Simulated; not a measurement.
# LaIrSi3 (I4mm): equation of state

Computed with an electronic-structure code (DFT PBE, scalar-relativistic, plane waves, PAW, unless a step's input says otherwise).

### 1 The system as given

The structure is tetragonal, space group I4mm (No. 107). The conventional cell has a = 4.298 Å, b = 4.298 Å, c = 9.903 Å, α = 90.00°, β = 90.00°, γ = 90.00°. Around La (site symmetry 4mm) lie 12 Si at 3.16 to 3.38 Å and 5 Ir at 3.41 Å. Around Si (site symmetry 4mm) lie 1 Ir at 2.39 Å and 4 Si at 2.61 Å and 4 La at 3.16 Å. Ir (site symmetry 4mm) has 5 Si at 2.39 to 2.40 Å as nearest neighbours.

Structure file:

```cif
data_structure
_symmetry_space_group_name_H-M 'P 1'
_symmetry_Int_Tables_number 1
_cell_length_a 5.8095
_cell_length_b 5.8095
_cell_length_c 5.8095
_cell_angle_alpha 136.585
_cell_angle_beta 136.585
_cell_angle_gamma 63.077
_cell_volume 91.44
loop_
_atom_site_label
_atom_site_type_symbol
_atom_site_fract_x
_atom_site_fract_y
_atom_site_fract_z
_atom_site_occupancy
La1 La 0.99831 0.99831 0.00000 1
Si1 Si 0.76230 0.26230 0.50000 1
Si2 Si 0.26230 0.76230 0.50000 1
Si3 Si 0.41250 0.41250 0.00000 1
Ir1 Ir 0.65409 0.65409 0.00000 1
```

An earlier run at PBE left this cell at 18.289 Å³/atom and 0.00 GPa (14×14×14 mesh).

Volume factors to run: 0.980, 1.020, 0.960, 1.040.

### 2 Scaling the volume by 0.980

File input.yaml:

```yaml
crystal:
  lattice:
    - [-2.1343307791, 2.1343307791, 4.9181524709]
    - [2.1343307791, -2.1343307791, 4.9181524709]
    - [2.1343307791, 2.1343307791, -4.9181524709]
  atoms:
    - { symbol: La, position: [-0.0016910778, -0.0016910778, 0.0] }
    - { symbol: Si, position: [0.7622976766, 0.2622976766, 0.5] }
    - { symbol: Si, position: [0.2622976766, 0.7622976766, 0.5] }
    - { symbol: Si, position: [0.4125021544, 0.4125021544, 0.0] }
    - { symbol: Ir, position: [0.6540935701, 0.6540935701, 0.0] }
basis:
  ecutwfc: 420
  ecutrho_ratio: 4
kpoints:
  mp_grid: { grid: [14, 14, 14] }
hamiltonian:
  xc: pbe
scf:
  occupations: { method: gaussian, width: 0.05 }
output:
  forces: true
  stress: true
  eigenvalues: true
relax:
  f_tol: 0.01
  max_steps: 40
  cell: { stress_tol: 0.1, fix: [volume] }
```

Started as:

```
dft run input.yaml --threads 2 --pin off --max-ram 5120MiB --backend cpu --events-out ev --progress --plain --runs-dir out
```

What time and memory should one allow on 2 threads of Intel Xeon 6975P-C (Granite Rapids), shared host?

About 77 s, with a peak of 0.83 GiB.
